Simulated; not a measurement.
# CrAu4: energies, forces and stress near the listed structure

How do energy, forces, pressure and gap of CrAu4 change under swapped elements, distortions that keep the symmetry? Each case is one self-consistent run.

Program: an electronic-structure code. Level of theory: DFT PBE, scalar-relativistic, plane waves, PAW. These are calculated values, not measurements.

2 further runs of the same task are left out: 2 that didn't finish.

### Step 1. The system as given

Symmetry: I4/m, No. 87, tetragonal system. Conventional cell: a = 6.486 Å, b = 6.486 Å, c = 4.076 Å, α = 90.00°, β = 90.00°, γ = 90.00°. Cr (site symmetry 4/m) is surrounded by 12 Au at 2.88 to 2.90 Å. Au (site symmetry m) is surrounded by 9 Au at 2.86 to 2.95 Å and 3 Cr at 2.88 to 2.90 Å.

Coordinates:

```
Cr Au
1.0
    -3.24320    3.24320    2.03816
     3.24320   -3.24320    2.03816
     3.24320    3.24320   -2.03816
Cr Au
1 4
Direct
  0.00000 0.00000 0.00000
  0.60243 0.20320 0.80562
  0.39757 0.79680 0.19438
  0.20320 0.39757 0.60077
  0.79680 0.60243 0.39923
```

The structure comes from the Materials Project (structure only).

### Step 2. The listed cell as it stands

The input, input.yaml:

```yaml
crystal:
  lattice:
    - [-3.2432046951, 3.2432046951, 2.03815844]
    - [3.2432046951, -3.2432046951, 2.03815844]
    - [3.2432046951, 3.2432046951, -2.03815844]
  atoms:
    - { symbol: Cr, position: [0.0, 0.0, 0.0], spin: 3.0 }
    - { symbol: Au, position: [0.60242946, 0.2031955, 0.80562496] }
    - { symbol: Au, position: [0.39757054, 0.7968045, 0.19437504] }
    - { symbol: Au, position: [0.2031955, 0.39757054, 0.60076604] }
    - { symbol: Au, position: [0.7968045, 0.60242946, 0.39923396] }
basis:
  ecutwfc: 420
kpoints:
  mp_grid: { grid: [10, 10, 10] }
hamiltonian:
  xc: pbe
scf:
  occupations: { method: gaussian, width: 0.1 }
output:
  forces: true
  stress: true
  eigenvalues: true
  populations: true
magnetization:
  spin_polarized: true
```

The run is started by

```sh
> dft run input.yaml --threads 1 --pin off --max-ram 2560MiB --backend cpu --events-out ev --progress --plain --runs-dir out
```

The log of the run (excerpt; [...] marks lines left out):

```text
Warning: RAYON_NUM_THREADS=1 ignored (pool sized by the plan → 1); use --threads N
[...]
Pseudopotentials: kind: paw
Pseudopotential: Cr, paw, valence charge 14, recommended cutoff 420 eV (normal), Cr.paw
Pseudopotential: Au, paw, valence charge 19, recommended cutoff 420 eV (normal), Au.paw
Functional definition: PBE
[...]
Crystal: 5 atoms, lattice volume = 85.752 Å³
Basis set: ecut = 420 eV, 1703 PW (Γ), exchange–correlation on 72×72×72 points (8 copies of the dense FFT grid, shifted against one another)
Bands: 56, of which v1, the nominal top of the filled ones, is band 45 counted from 1 (44 counted from 0)
Symmetry: 8 space group operations
Space group: I4/m (ITA 87), of the structure as read, at distance tolerance 4.4e-5 Å
Magnetic group: BNS 87.75 (UNI 735), of the structure as read, at distance tolerance 4.4e-5 Å
k-points: 144 of 1000
[...]
Starting moments: Σ|m| = 3 μB on 1 of 5 sites
[...]
SCF iter   1: F=—  HF=-55980.064873 eV  |F-HF|=—  |Δ(HF+E_count)|=         —  Δρ=9.72e-2 (↑9.72e-2 ↓6.46e-2)  dr2=2.84e1  dr2_m=1.43e0  M=3.781 μB ∫|m|=4.005 μB  β_m=0.30  ethr=3.10e-3  ⟨swp⟩=5.1  Hψ=49311  notcnv=0  defer=187
[...]
spin=Collinear: Kerker preconditioning applied to the charge; magnetization (m = ρ↑ − ρ↓) channel mixes plain (no charge-response kernel on spin).
[...]
SCF iter  12: F=-55974.911057 eV  HF=-55974.911057 eV  |F-HF|=8.75e-9  |Δ(HF+E_count)|=  9.60e-10  Δρ=2.47e-6 (↑2.47e-6 ↓5.69e-7)  dr2=9.11e-9  dr2_m=8.98e-10  M=3.768 μB ∫|m|=4.007 μB  ethr=1.18e-11  ⟨swp⟩=7.5  Hψ=65460  notcnv=0
[...]
SCF converged after 12 iterations
Magnetization: 3.7678 μB (46.8839 up, 43.1161 down)
Absolute magnetization: 4.0192 μB (∫|ρ↑−ρ↓|, with the PAW one-centre terms)
Spin contamination: 0.2445 ħ² per cell (⟨S²⟩ above its minimum at these occupations)
Per-site moments (μB) at R_I (Å): [(3.532366829273031, 1.1885365657759008), (0.013397236372085312, 1.1803350619664825), (0.013397236372085194, 1.1803350619664825), (0.013397236372085354, 1.1803350619664825), (0.013397236372084951, 1.1803350619664825)]
Free energy (F): -55974.911057 eV
[...]
E sigma→0 (E₀):  -55974.905148 eV
Entropy (-TS):   -0.011818 eV (-2.364 meV/atom)
Fermi energy:    18.856954 eV
[...]
--- Forces (eV/Å), atoms counted from 1 ---
  atom   1  Cr     0.00000000     0.00000000    -0.00000000
  atom   2  Au     0.01360585    -0.00339903    -0.00000000
  atom   3  Au    -0.01360585     0.00339903     0.00000000
  atom   4  Au     0.00339903     0.01360585    -0.00000000
  atom   5  Au    -0.00339903    -0.01360585     0.00000000
[...]
--- Stress (GPa, compression-positive) ---
        2.020818       0.000000      -0.000000
       -0.000000       2.020818       0.000000
       -0.000000      -0.000000       1.872862
  P = ⅓ Tr σ = 1.9715 GPa (19.715 kbar)
--- Band table (eV; the first three rows and the last of 288) ---
[...]
--- Löwdin populations: 5 sites ---
  site symbol       q [e]    m [muB]
     0     Cr     13.8794     3.9058
     1     Au     18.8277    -0.0206
     2     Au     18.8277    -0.0206
     3     Au     18.8277    -0.0206
     4     Au     18.8277    -0.0206
  spilling = 0.008999 (of n_electrons = 90.000000)
```

Run time: 86 s. Hardware: 1 thread of Intel Xeon Platinum 8488C (Sapphire Rapids), shared host; peak memory 1 GiB.

Site by site:

| atom | moment in the atom's sphere (μB) | Löwdin electrons |
| --- | --- | --- |
| Cr1 | 3.53 | 13.88 |
| Au2 | 0.01 | 18.83 |
| Au3 | 0.01 | 18.83 |
| Au4 | 0.01 | 18.83 |
| Au5 | 0.01 | 18.83 |

The Löwdin counts miss 0.81 of the 90 electrons, which the atomic orbitals do not span, so they are no charges.

### Step 3. One element swapped, cell strained: Au → Ta, first probe

What differs from the listed cell: Ta takes all sites of Au, and lengths are scaled by 1.119 as a first guess of the size; strain xx, yy, zz, yz, xz, xy = -1.5, -1.5, -7.5, +0.0, +0.0, +0.0 %; atoms moved by 0.15 Å root mean square, at most 0.17 Å.

The input, input.yaml:

```yaml
crystal:
  lattice:
    - [-3.5773451231, 3.5773451231, 2.1112457453]
    - [3.5773451231, -3.5773451231, 2.1112457453]
    - [3.5773451231, 3.5773451231, -2.1112457453]
  atoms:
    - { symbol: Cr, position: [0.0, 0.0, 0.0], spin: 3.0 }
    - { symbol: Ta, position: [0.6261232212, 0.2135433792, 0.8396666003] }
    - { symbol: Ta, position: [0.3738767788, 0.7864566208, 0.1603333997] }
    - { symbol: Ta, position: [0.2135433792, 0.3738767788, 0.587420158] }
    - { symbol: Ta, position: [0.7864566208, 0.6261232212, 0.412579842] }
basis:
  ecutwfc: 420
kpoints:
  mp_grid: { grid: [6, 6, 6] }
hamiltonian:
  xc: pbe
scf:
  occupations: { method: gaussian, width: 0.1 }
  lower_state_search: "off"
output:
  forces: true
  stress: true
  eigenvalues: true
  populations: true
magnetization:
  spin_polarized: true
```

The run is started by

```sh
> dft run input.yaml --threads 1 --pin off --max-ram 2560MiB --backend cpu --events-out ev --progress --plain --runs-dir out
```

The log of the run (excerpt; [...] marks lines left out):

```text
[...]
SCF converged after 15 iterations
Magnetization: 3.1629 μB (34.5815 up, 31.4185 down)
Absolute magnetization: 3.8509 μB (∫|ρ↑−ρ↓|, with the PAW one-centre terms)
Spin contamination: 0.5663 ħ² per cell (⟨S²⟩ above its minimum at these occupations)
Per-site moments (μB) at R_I (Å): [(3.134105112469693, 1.2695433573973467), (-0.03522352881900638, 1.157326112862216), (-0.0352235288190066, 1.157326112862216), (-0.03522352881900632, 1.157326112862216), (-0.03522352881900653, 1.157326112862216)]
Free energy (F): -43103.110158 eV
[...]
E sigma→0 (E₀):  -43103.095442 eV
Entropy (-TS):   -0.029431 eV (-5.886 meV/atom)
Fermi energy:    14.059864 eV
[...]
--- Forces (eV/Å), atoms counted from 1 ---
  atom   1  Cr     0.00000000     0.00000000     0.00000000
  atom   2  Ta    -0.52545823    -1.17525460     0.00000000
  atom   3  Ta     0.52545823     1.17525460     0.00000000
  atom   4  Ta     1.17525460    -0.52545823     0.00000000
  atom   5  Ta    -1.17525460     0.52545823    -0.00000000
[...]
--- Stress (GPa, compression-positive) ---
      -20.836646       0.000002       0.000000
       -0.000002     -20.836646       0.000000
        0.000000       0.000000     -20.063932
  P = ⅓ Tr σ = -20.5791 GPa (-205.791 kbar)
--- Band table (eV; the first three rows and the last of 72) ---
[...]
--- Löwdin populations: 5 sites ---
  site symbol       q [e]    m [muB]
     0     Cr     13.7151     3.3314
     1     Ta     12.8999    -0.0513
     2     Ta     12.8999    -0.0513
     3     Ta     12.8999    -0.0513
     4     Ta     12.8999    -0.0513
  spilling = 0.010381 (of n_electrons = 66.000000)
```

Wall time 30 s (1 thread of Intel Xeon Platinum 8488C (Sapphire Rapids), shared host); peak memory 0.56 GiB.

By site:

| atom | moment in the atom's sphere (μB) | Löwdin electrons |
| --- | --- | --- |
| Cr1 | 3.13 | 13.72 |
| Ta2 | -0.04 | 12.90 |
| Ta3 | -0.04 | 12.90 |
| Ta4 | -0.04 | 12.90 |
| Ta5 | -0.04 | 12.90 |

The Löwdin counts miss 0.68 of the 66 electrons, which the atomic orbitals do not span, so they are no charges.

### Step 4. One element swapped, cell strained: Au → Ta

input.yaml: that of step 3 with these lines changed.

```diff
@@ -6,3 +6,3 @@
   atoms:
-    - { symbol: Cr, position: [0.0, 0.0, 0.0], spin: 3.0 }
+    - { symbol: Cr, position: [0.0, 0.0, 0.0], spin: 3.45 }
     - { symbol: Ta, position: [0.6261232212, 0.2135433792, 0.8396666003] }
@@ -14,3 +14,3 @@
 kpoints:
-  mp_grid: { grid: [6, 6, 6] }
+  mp_grid: { grid: [10, 10, 10] }
 hamiltonian:
@@ -19,3 +19,2 @@
   occupations: { method: gaussian, width: 0.1 }
-  lower_state_search: "off"
 output:
```

The run is started by

```sh
> dft run input.yaml --threads 1 --pin off --max-ram 2560MiB --backend cpu --events-out ev --progress --plain --runs-dir out
```

The log of the run:

```text
Warning: RAYON_NUM_THREADS=1 ignored (pool sized by the plan → 1); use --threads N
Engine: dft, x86_64-unknown-linux-gnu
[... 2 set-up lines as earlier in the session ...]
Pseudopotential: Ta, paw, valence charge 13, recommended cutoff 420 eV (normal), Ta.paw
[... 1 set-up line as earlier in the session ...]
  parameter kappa = 0.804
  parameter beta = 0.06672455060314922
  exchange = pbe_x(kappa = kappa, mu = beta*pi^2/3)
  correlation = pbe_c(beta = beta)
Crystal: 5 atoms, lattice volume = 108.074 Å³
Basis set: ecut = 420 eV, 2099 PW (Γ), exchange–correlation on 80×80×80 points (8 copies of the dense FFT grid, shifted against one another)
Bands: 42, of which v1, the nominal top of the filled ones, is band 33 counted from 1 (32 counted from 0)
[... 1 set-up line as earlier in the session ...]
Space group: I4/m (ITA 87), of the structure as read, at distance tolerance 4.8e-5 Å
Magnetic group: BNS 87.75 (UNI 735), of the structure as read, at distance tolerance 4.8e-5 Å
k-points: 144 of 1000
Non-local potential: Cr, projectors of the file, l = 0: 3, l = 1: 2, l = 2: 3, l = 3: 1
Non-local potential: Ta, projectors of the file, l = 0: 3, l = 1: 2, l = 2: 2, l = 3: 1
PAW form: soft (Blöchl's): semilocal exchange-correlation on the pseudo side does not see the compensation charge
PAW one-centre angular grid: Cr, 590 points (default); XC on 64 Gauss nodes
PAW one-centre angular grid: Ta, 590 points (default); XC on 64 Gauss nodes
Initial density: superposition of atomic densities (chi_scale 0.1, normalization cell)
Starting moments: Σ|m| = 3.45 μB on 1 of 5 sites
Initial wavefunctions: pseudopotential atomic-orbital guess
Functional: x = pbe(κ = 0.804, μ = 0.2195149727645171), c = pbe(β = 0.06672455060314922)
SCF iter   1: F=—  HF=-43102.915932 eV  |F-HF|=—  |Δ(HF+E_count)|=         —  Δρ=6.85e-2 (↑6.85e-2 ↓3.31e-2)  dr2=1.26e1  dr2_m=4.29e-1  M=2.988 μB ∫|m|=3.224 μB  β_m=0.30  ethr=3.10e-3  ⟨swp⟩=4.1  Hψ=42321  notcnv=0
Mixer restart at iter 1: flushing history
preconditioner: auto → Kerker (q_TF=auto, 2.513 Å⁻¹)  [metal: Δε(μ)=0.003 eV  Ē_g=3.692 eV  σ=0.100 eV  W_gap=0.02  n_scr=36 (ndim 8)  ℏωp=18.2 eV  f_vac=0.000  D(μ)=6.23/eV (n_scr^D=62)]
spin=Collinear: Kerker preconditioning applied to the charge; magnetization (m = ρ↑ − ρ↓) channel mixes plain (no charge-response kernel on spin).
SCF iter   2: F=—  HF=-43103.628102 eV  |F-HF|=—  |Δ(HF+E_count)|=   7.12e-1  Δρ=2.08e-2 (↑2.08e-2 ↓2.06e-2)  dr2=2.20e0  dr2_m=8.70e-3  M=3.095 μB ∫|m|=3.403 μB  β_m=0.36  ethr=3.10e-3  ⟨swp⟩=3.0  Hψ=27316  notcnv=0  defer=637
SCF iter   3: F=—  HF=-43103.293593 eV  |F-HF|=—  |Δ(HF+E_count)|=   3.35e-1  Δρ=1.40e-2 (↑1.30e-2 ↓1.40e-2)  dr2=7.43e-1  dr2_m=2.97e-2  M=3.153 μB ∫|m|=3.573 μB  β_m=0.65  ethr=3.10e-3  ⟨swp⟩=2.2  Hψ=15146  notcnv=0  defer=637
SCF iter   4: F=—  HF=-43103.089159 eV  |F-HF|=—  |Δ(HF+E_count)|=   2.04e-1  Δρ=8.53e-3 (↑8.53e-3 ↓1.66e-3)  dr2=8.92e-2  dr2_m=1.57e-2  M=3.215 μB ∫|m|=3.832 μB  β_m=0.80  ethr=1.13e-3  ⟨swp⟩=3.7  Hψ=22207  notcnv=0  defer=639
SCF iter   5: F=—  HF=-43103.106128 eV  |F-HF|=—  |Δ(HF+E_count)|=   1.70e-2  Δρ=1.47e-3 (↑1.47e-3 ↓8.68e-4)  dr2=9.12e-3  dr2_m=1.39e-4  M=3.176 μB ∫|m|=3.832 μB  β_m=0.90  ethr=1.35e-4  ⟨swp⟩=2.1  Hψ=17422  notcnv=0  defer=643
SCF iter   6: F=—  HF=-43103.106630 eV  |F-HF|=—  |Δ(HF+E_count)|=   5.02e-4  Δρ=2.13e-4 (↑2.13e-4 ↓1.09e-4)  dr2=3.45e-5  dr2_m=1.51e-5  M=3.156 μB ∫|m|=3.838 μB  β_m=0.95  ethr=1.38e-5  ⟨swp⟩=2.0  Hψ=15814  notcnv=0  defer=641
SCF iter   7: F=—  HF=-43103.106752 eV  |F-HF|=—  |Δ(HF+E_count)|=   1.22e-4  Δρ=2.17e-4 (↑2.17e-4 ↓4.55e-5)  dr2=5.12e-5  dr2_m=1.30e-5  M=3.152 μB ∫|m|=3.836 μB  β_m=0.98  ethr=5.23e-8  ⟨swp⟩=2.1  Hψ=20193  notcnv=0  defer=641
SCF iter   8: F=—  HF=-43103.106754 eV  |F-HF|=—  |Δ(HF+E_count)|=   1.74e-6  Δρ=4.39e-5 (↑4.39e-5 ↓8.53e-6)  dr2=2.01e-6  dr2_m=4.87e-7  M=3.151 μB ∫|m|=3.838 μB  β_m=0.99  ethr=5.23e-8  ⟨swp⟩=2.0  Hψ=21728  notcnv=0  defer=641
SCF iter   9: F=—  HF=-43103.106754 eV  |F-HF|=—  |Δ(HF+E_count)|=   3.76e-8  Δρ=9.57e-6 (↑9.57e-6 ↓5.97e-6)  dr2=3.12e-7  dr2_m=2.68e-8  M=3.150 μB ∫|m|=3.838 μB  β_m=0.99  ethr=3.05e-9  ⟨swp⟩=2.0  Hψ=15518  notcnv=0  defer=641
SCF iter  10: F=—  HF=-43103.106754 eV  |F-HF|=—  |Δ(HF+E_count)|=   5.66e-8  Δρ=4.57e-6 (↑4.57e-6 ↓2.27e-6)  dr2=4.71e-8  dr2_m=4.78e-9  M=3.150 μB ∫|m|=3.838 μB  β_m=1.00  ethr=4.72e-10  ⟨swp⟩=2.0  Hψ=15679  notcnv=0  defer=641
SCF iter  11: F=-43103.106754 eV  HF=-43103.106754 eV  |F-HF|=6.16e-8  |Δ(HF+E_count)|=   9.80e-9  Δρ=4.91e-6 (↑4.91e-6 ↓1.17e-6)  dr2=6.46e-8  dr2_m=3.64e-9  M=3.150 μB ∫|m|=3.838 μB  ethr=7.14e-11  ⟨swp⟩=9.1  Hψ=46973  notcnv=0
SCF 1 converged in 11 iterations: F = -43103.106754 eV  dr2 = 6.46e-8
SCF converged after 11 iterations
Magnetization: 3.1496 μB (34.5748 up, 31.4252 down)
Absolute magnetization: 3.8453 μB (∫|ρ↑−ρ↓|, with the PAW one-centre terms)
Spin contamination: 0.5685 ħ² per cell (⟨S²⟩ above its minimum at these occupations)
Per-site moments (μB) at R_I (Å): [(3.1296500264649514, 1.2695433573973467), (-0.036138409470413885, 1.157326112862216), (-0.03613840947041369, 1.157326112862216), (-0.03613840947041338, 1.157326112862216), (-0.03613840947041368, 1.157326112862216)]
Free energy (F): -43103.106754 eV
Harris-Foulkes:  -43103.106754 eV  (|F-HF|=6.16e-8)
Internal energy: -43103.075373 eV  (E = F + TS)
E sigma→0 (E₀):  -43103.091064 eV
Entropy (-TS):   -0.031380 eV (-6.276 meV/atom)
Fermi energy:    14.064368 eV
--- Per-component energies (eV) ---
  E_band       = -883.239956
  E_kinetic    = 1776.302706
  E_local      = -4426.107890  (includes V_loc(G=0)·N_el)
  E_nonlocal   = 134.720301
  E_hartree    = 1648.441221
  E_xc         = -1000.876479
  E_vxc        = -977.360406  (∫ρ·V_xc dr)
  E_paw        = -34779.117442  (= ΣΔE_a)
  E_vpaw       = -687.667759  (= ΣTr[D̂ρ^β])
  E_aug_tail   = 0.000957  (compensation charges beyond the density's cutoff)
  E_ewald      = -6456.438748
  E_smearing   = -0.031380  (= −TS)
  E_closure    = 0.000000  (closes the sum)
  Σ components = -43103.106754   (vs F -43103.106754, Δ=0.00e0)
--- Forces (eV/Å), atoms counted from 1 ---
  atom   1  Cr     0.00000000     0.00000000    -0.00000000
  atom   2  Ta    -0.52670188    -1.15798517     0.00000000
  atom   3  Ta     0.52670188     1.15798517     0.00000000
  atom   4  Ta     1.15798517    -0.52670188     0.00000000
  atom   5  Ta    -1.15798517     0.52670188     0.00000000
  max |Σ_I F_I| component: 1.11e-16 eV/Å
--- Stress (GPa, compression-positive) ---
      -20.864633       0.000000       0.000000
       -0.000000     -20.864633       0.000000
        0.000000       0.000000     -20.110073
  P = ⅓ Tr σ = -20.6131 GPa (-206.131 kbar)
--- Band table (eV; the first three rows and the last of 288) ---
  k-point 0 ↑: bands = ["-58.4844", "-53.8340", "-53.8060", "-53.7571", "-53.7571", "-29.8297", "-29.8048", "-29.8048", "-20.4388", "-20.4388", "-20.4287", "-20.3614", "-20.3580", "-20.3580", "-20.2334", "-20.1695", "-20.0333", "-19.9626", "-19.9626", "-19.9150", "6.9164", "11.4448", "11.5772", "11.7967", "11.7967", "12.4272", "12.4272", "12.4512", "12.5604", "12.8258", "12.8258", "12.8917", "13.2346", "13.7649", "13.7649", "14.1946", "14.6368", "15.0841", "16.2786", "16.2786", "16.8371", "17.0818"]
  k-point 1 ↑: bands = ["-58.4844", "-53.8333", "-53.8067", "-53.7571", "-53.7570", "-29.8297", "-29.8048", "-29.8048", "-20.4403", "-20.4389", "-20.4324", "-20.3788", "-20.3607", "-20.3325", "-20.2278", "-20.1709", "-20.0295", "-19.9678", "-19.9637", "-19.9173", "6.9976", "11.2825", "11.3532", "11.7918", "11.9368", "12.1588", "12.3619", "12.4339", "12.6996", "12.7508", "12.8689", "13.2650", "13.3038", "13.7402", "13.8737", "14.1554", "14.6365", "15.1000", "16.1712", "16.3214", "16.8442", "16.9628"]
  k-point 2 ↑: bands = ["-58.4844", "-53.8314", "-53.8087", "-53.7572", "-53.7568", "-29.8297", "-29.8049", "-29.8046", "-20.4446", "-20.4440", "-20.4389", "-20.3908", "-20.3571", "-20.3034", "-20.2161", "-20.1749", "-20.0189", "-19.9816", "-19.9668", "-19.9240", "7.2378", "10.8178", "11.0675", "11.7830", "11.9013", "12.0063", "12.1445", "12.4640", "12.7930", "12.9043", "13.0119", "13.3430", "13.6801", "13.8203", "14.0472", "14.1646", "14.6018", "15.1990", "16.0181", "16.4062", "16.6896", "16.7635"]
  k-point 143 ↓: bands = ["-55.4100", "-53.8351", "-53.8351", "-53.7757", "-53.7730", "-26.7976", "-26.7976", "-26.7441", "-20.5458", "-20.4798", "-20.3786", "-20.3525", "-20.3501", "-20.3501", "-20.2594", "-20.2594", "-20.0645", "-19.9890", "-19.9890", "-19.9363", "9.8230", "9.8230", "10.8194", "10.8264", "11.1584", "11.9794", "12.6200", "12.9962", "12.9962", "13.1018", "13.7972", "14.0331", "14.3955", "14.3955", "16.2137", "16.4041", "16.5127", "16.5127", "16.6700", "16.7686", "16.7686", "17.1647"]
--- Löwdin populations: 5 sites ---
  site symbol       q [e]    m [muB]
     0     Cr     13.7170     3.3246
     1     Ta     12.9010    -0.0529
     2     Ta     12.9010    -0.0529
     3     Ta     12.9010    -0.0529
     4     Ta     12.9010    -0.0529
  spilling = 0.010291 (of n_electrons = 66.000000)
```

Wall time 93 s (1 thread of Intel Xeon Platinum 8488C (Sapphire Rapids), shared host); peak memory 1.1 GiB.

By site:

| atom | moment in the atom's sphere (μB) | Löwdin electrons |
| --- | --- | --- |
| Cr1 | 3.13 | 13.72 |
| Ta2 | -0.04 | 12.90 |
| Ta3 | -0.04 | 12.90 |
| Ta4 | -0.04 | 12.90 |
| Ta5 | -0.04 | 12.90 |

The Löwdin counts miss 0.68 of the 66 electrons, which the atomic orbitals do not span, so they are no charges.

[end of part 1 of 2]
